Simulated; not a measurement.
# Cu(CO)Me (C₂H₃CuO): single points with varied inputs

How do the results and run time of Cu(CO)Me (C₂H₃CuO) respond when the settings are drawn wide?

Program: an electronic-structure code, Gaussian basis. Level of theory: the settings change from run to run. These are calculated values, not measurements.

**1. The molecule**

An earlier PBE-D4/def2-SVP relaxation fixed the geometry.

7 atoms, charge 0, spin multiplicity 1.

Atoms are counted from 1 here; the program's logs count them from 0.

Bond lengths: Cu1–C2 1.821 Å, Cu1–C4 1.919 Å, C2–O3 1.149 Å, C4–H5 1.112 Å, C4–H6 1.111 Å, C4–H7 1.111 Å. Angles: C2–Cu1–C4 179.0°, Cu1–C2–O3 178.7°, Cu1–C4–H5 111.5°, Cu1–C4–H6 111.5°, Cu1–C4–H7 111.5°, H5–C4–H6 107.3°, H5–C4–H7 107.3°, H6–C4–H7 107.4°.

**2. B3LYP/def2-SVP**

Set apart from the defaults: atoms shaken by 0.08 Å, a point charge of 1.00 e beside it, the search for lower states set to full.

The input, in.yaml:

```yaml
crystal:
  periodic: [false, false, false]
  atoms:
    - {symbol: Cu, position_ang: [0.072142, 0.068093, 0.499862]}
    - {symbol: C, position_ang: [-0.128162, 0.130943, 2.371687]}
    - {symbol: O, position_ang: [0.145928, 0.035236, 3.565547]}
    - {symbol: C, position_ang: [0.120457, 0.018686, -1.315975]}
    - {symbol: H, position_ang: [-1.094712, -0.045024, -1.759940]}
    - {symbol: H, position_ang: [0.364245, -0.960946, -1.817391]}
    - {symbol: H, position_ang: [0.440925, 1.019329, -1.677710]}
basis:
  gaussian: {orbitals: def2-SVP, point_charges: [{charge: 1.00, position_ang: [4.460, -0.500, -0.298]}]}
hamiltonian: {xc: {name: B3LYP}}
scf: {lower_state_search: full}
output: {forces: true}
```

On the command line:

```
$ dft run in.yaml --threads 4 --pin off --events-out ev --progress --plain --max-ram 3916MiB
```

What it wrote, shortened:

```text
Functional definition: B3LYP
  name "B3LYP"
  cite "Stephens, Devlin, Chabalowski & Frisch, J. Phys. Chem. 98, 11623 (1994) doi:10.1021/j100096a001"
  cite "Becke, Phys. Rev. A 38, 3098 (1988) doi:10.1103/PhysRevA.38.3098"
  cite "Lee, Yang & Parr, Phys. Rev. B 37, 785 (1988) doi:10.1103/PhysRevB.37.785"
  cite "Vosko, Wilk & Nusair, Can. J. Phys. 58, 1200 (1980) doi:10.1139/p80-159"
[...]
923 factors; integrals over basis functions are off by at most 1.0e-3 eV
[...]
mean field -48801.21903445 eV, -1793.4117208618 hartree, gradient 4.5e-5 eV, S^2 0.000000; 4 other end points of the search recorded, 0 dependent functions left out
[...]
reference -48801.21927267 eV, -1793.4117296162 hartree; 26, 26 occupied and 62, 62 virtual orbitals, 923 factors
Total energy: -48801.21927267 eV, -1793.4117296162 hartree
Atom 0 at     0.072142     0.068093     0.499862 Å, force    -1.031694     0.074804     1.912182 eV/Å
Atom 1 at    -0.128162     0.130943     2.371687 Å, force     2.720308    -0.849945     8.430800 eV/Å
Atom 2 at     0.145928     0.035236     3.565547 Å, force    -2.287269     0.760692    -8.459365 eV/Å
Atom 3 at     0.120457     0.018686    -1.315975 Å, force    -3.520724    -0.926088    -2.788434 eV/Å
Atom 4 at    -1.094712    -0.045024    -1.759940 Å, force     2.794241     0.559637     1.685518 eV/Å
Atom 5 at     0.364245    -0.960946    -1.817391 Å, force     0.976033     1.127031    -0.022976 eV/Å
Atom 6 at     0.440925     1.019329    -1.677710 Å, force     0.461827    -0.751182    -0.678505 eV/Å
Dipole moment:    -0.262105     0.070741     0.522378 e Å
```

Wall time 3.1 s (4 threads of Arm Neoverse V1, shared host).

Largest force 8.899 eV/Å, dipole 2.83 D.

**3. wB97X-V/6-31G***

This run has relativity set to scalar.

The input, in.yaml:

```yaml
crystal:
  periodic: [false, false, false]
  atoms:
    - {symbol: Cu, position_ang: [0.023855, -0.010499, 0.586869]}
    - {symbol: C, position_ang: [0.021785, -0.008200, 2.407677]}
    - {symbol: O, position_ang: [-0.003905, 0.004409, 3.555912]}
    - {symbol: C, position_ang: [-0.005616, 0.001585, -1.331792]}
    - {symbol: H, position_ang: [-1.045528, -0.019224, -1.723748]}
    - {symbol: H, position_ang: [0.525008, -0.879300, -1.753458]}
    - {symbol: H, position_ang: [0.484391, 0.911239, -1.741450]}
basis:
  gaussian: {orbitals: "6-31G*"}
hamiltonian: {xc: {name: wB97X-V}, pseudopotentials: {relativity: scalar}}
scf: {omitted_lower_state_checks: [starts]}
output: {forces: true}
```

Launched as before.

What it wrote, shortened:

```text
Functional definition: wB97X-V
  name "wB97X-V"
  cite "Mardirossian & Head-Gordon, Phys. Chem. Chem. Phys. 16, 9904 (2014) doi:10.1039/C3CP54374A"
  cite "Becke, J. Chem. Phys. 107, 8554 (1997) doi:10.1063/1.475007"
  cite "Vydrov & Van Voorhis, J. Chem. Phys. 133, 244103 (2010) doi:10.1063/1.3521275"
[...]
      + integral(e_c_pw_opposite_spin*poly(b97_u_opposite, cos0, cos1)) + vv10(b, c)
[...]
838 factors; integrals over basis functions are off by at most 1.1e-3 eV
182 factors; integrals over basis functions are off by at most 1.9e-5 eV
[...]
mean field -49112.97500659 eV, -1804.8685415220 hartree, gradient 6.7e-5 eV, S^2 0.000000; 0 other end points of the search recorded, 0 dependent functions left out
[...]
reference -49112.97500460 eV, -1804.8685414489 hartree; 26, 26 occupied and 61, 61 virtual orbitals, 838 factors
Total energy: -49112.97500460 eV, -1804.8685414489 hartree
Relativity: scalar
Atom 0 at     0.023855    -0.010499     0.586869 Å, force    -0.013923     0.006985     0.921910 eV/Å
Atom 1 at     0.021785    -0.008200     2.407677 Å, force    -0.032200     0.014345    -0.535153 eV/Å
Atom 2 at    -0.003905     0.004409     3.555912 Å, force     0.031084    -0.015102    -1.186994 eV/Å
Atom 3 at    -0.005616     0.001585    -1.331792 Å, force     0.009911    -0.003805     0.688976 eV/Å
Atom 4 at    -1.045528    -0.019224    -1.723748 Å, force     0.413573     0.007957     0.035283 eV/Å
Atom 5 at     0.525008    -0.879300    -1.753458 Å, force    -0.212870     0.353587     0.038537 eV/Å
Atom 6 at     0.484391     0.911239    -1.741450 Å, force    -0.195575    -0.363968     0.037441 eV/Å
Dipole moment:     0.010237    -0.004338     0.467555 e Å
Checks for a lower state left out: starts
```

Wall time 4.1 s (4 threads of Arm Neoverse V1, shared host).

Largest force 1.187 eV/Å, dipole 2.25 D.

**4. PBE0-DH/6-31G**

Set apart from the defaults: multiplicity 3.

Changes to in.yaml since step 3:

```diff
@@ -11,4 +11,5 @@
 basis:
-  gaussian: {orbitals: "6-31G*"}
-hamiltonian: {xc: {name: wB97X-V}, pseudopotentials: {relativity: scalar}}
+  gaussian: {orbitals: 6-31G}
+magnetization: {spin_polarized: true, initial_magnetization: 2}
+hamiltonian: {xc: {name: PBE0-DH}}
 scf: {omitted_lower_state_checks: [starts]}
```

Same command.

What it wrote, shortened:

```text
Functional definition: PBE0-DH
  name "PBE0-DH"
  cite "Brémond & Adamo, J. Chem. Phys. 135, 024106 (2011) doi:10.1063/1.3604569"
  cite "Perdew, Burke & Ernzerhof, Phys. Rev. Lett. 77, 3865 (1996) doi:10.1103/PhysRevLett.77.3865"
[...]
709 factors; integrals over basis functions are off by at most 2.2e-4 eV
[...]
mean field -48780.32076681 eV, -1792.6437236912 hartree, gradient 4.7e-10 eV, S^2 2.011940; 0 other end points of the search recorded, 0 dependent functions left out
8 core orbitals not correlated: weight in the atoms' cores, before any rotation towards them, 1.000 or more for the frozen orbitals, at most 0.000 for the correlated occupied ones
reference -48780.32078938 eV, -1792.6437245207 hartree; 19, 17 occupied and 35, 37 virtual orbitals, 709 factors
second order -19.38492118 eV of doubles, -0.00000000 eV of singles
[...]
Total energy: -48782.74390453 eV, -1792.7327723600 hartree
Atom 0 at     0.023855    -0.010499     0.586869 Å, force    -0.037672    -0.001660    -1.343691 eV/Å
Atom 1 at     0.021785    -0.008200     2.407677 Å, force     0.088372    -0.042899    -3.892313 eV/Å
Atom 2 at    -0.003905     0.004409     3.555912 Å, force    -0.088314     0.043378     4.776721 eV/Å
Atom 3 at    -0.005616     0.001585    -1.331792 Å, force     0.071969     0.050618    -0.140058 eV/Å
Atom 4 at    -1.045528    -0.019224    -1.723748 Å, force     0.531872    -0.010106     0.202748 eV/Å
Atom 5 at     0.525008    -0.879300    -1.753458 Å, force    -0.298757     0.444457     0.201730 eV/Å
Atom 6 at     0.484391     0.911239    -1.741450 Å, force    -0.267470    -0.483788     0.194863 eV/Å
Dipole moment:     0.011962    -0.004518    -0.402035 e Å
Checks for a lower state left out: starts
```

Run time: 23 s. Hardware: 4 threads of Arm Neoverse V1, shared host.

Largest force 4.778 eV/Å, dipole 1.93 D, ⟨S²⟩ 2.012.

**5. wB97M-V/def2-mTZVPP**

Set apart from the defaults: charge +1, multiplicity 2, coordinates scaled by 1.05, a grid of angular degree 47, the search for lower states set to off.

The input, in.yaml:

```yaml
crystal:
  periodic: [false, false, false]
  atoms:
    - {symbol: Cu, position_ang: [0.025048, -0.011023, 0.616212]}
    - {symbol: C, position_ang: [0.022874, -0.008610, 2.528061]}
    - {symbol: O, position_ang: [-0.004101, 0.004629, 3.733708]}
    - {symbol: C, position_ang: [-0.005897, 0.001664, -1.398382]}
    - {symbol: H, position_ang: [-1.097804, -0.020186, -1.809935]}
    - {symbol: H, position_ang: [0.551258, -0.923265, -1.841131]}
    - {symbol: H, position_ang: [0.508611, 0.956801, -1.828522]}
basis:
  gaussian: {orbitals: def2-mTZVPP, final_grid: {core_spheres: 20, valence_spheres: 16, degree: 47}}
total_charge: 1
magnetization: {spin_polarized: true, initial_magnetization: 1}
hamiltonian: {xc: {name: wB97M-V}}
scf: {lower_state_search: off}
```

The command is unchanged.

What it wrote, shortened:

```text
Functional definition: wB97M-V
  name "wB97M-V"
  cite "Mardirossian & Head-Gordon, J. Chem. Phys. 144, 214110 (2016) doi:10.1063/1.4952647"
  cite "Becke, J. Chem. Phys. 107, 8554 (1997) doi:10.1063/1.475007"
  cite "Vydrov & Van Voorhis, J. Chem. Phys. 133, 244103 (2010) doi:10.1063/1.3521275"
  # Of w^i u^j: cxij and so on, Table III.
[...]
  gx(w, u) = 1 - cx + cx01*u + cx10*w
  gss(w, u) = css00 + css04*u^4 + css10*w + css20*w^2 + css43*w^4*u^3
  gos(w, u) = cos00 + cos10*w + (cos20 + cos21*u)*w^2 + (cos60 + cos61*u)*w^6
[...]
      + integral(e_c_pw_mod_opposite_spin*gos(b97_w_opposite, b97_u_opposite)) + vv10(b, c)
[...]
1079 factors; integrals over basis functions are off by at most 1.2e-3 eV
231 factors; integrals over basis functions are off by at most 1.2e-5 eV
[...]
mean field -48799.02732656 eV, -1793.3311770825 hartree, gradient 4.5e-6 eV, S^2 0.753921; 0 other end points of the search recorded, 0 dependent functions left out
reference -48799.02737632 eV, -1793.3311789111 hartree; 26, 25 occupied and 84, 85 virtual orbitals, 1079 factors
Total energy: -48799.02737632 eV, -1793.3311789111 hartree
Checks for a lower state left out: stability, starts, cluster_reference, orbital_swaps, neighbouring_geometries, increment
```

It took 4 s on 4 threads of Arm Neoverse V1, shared host.

⟨S²⟩ 0.754.

**6. All runs side by side**

```tsv
level	charge	multiplicity	geometry	functions	energy (eV)	time
B3LYP/def2-SVP	0	1	shaken, point charge	88	-48801.219	3.1 s
wB97X-V/6-31G*	0	1	relaxed	87	-49112.975	4.1 s
PBE0-DH/6-31G	0	3	relaxed	62	-48782.744	23 s
wB97M-V/def2-mTZVPP	1	2	scaled	110	-48799.027	4 s
```

**7. Results**

| quantity | value |
| --- | --- |
| runs | 4 |
| quickest | B3LYP/def2-SVP, 3.1 s |
| slowest | PBE0-DH/6-31G, 23 s |

What this shows: The runs differ in state or geometry as well as level, so their energies can't be set against each other. Run time spans a factor of 7, from B3LYP/def2-SVP to PBE0-DH/6-31G. The jobs differ in tasks and options as well as level. At the PBE-D4/def2-SVP geometry and in the same state, runs without warnings or point charges leave forces up to 1.19 eV/Å (wB97X-V/6-31G*).
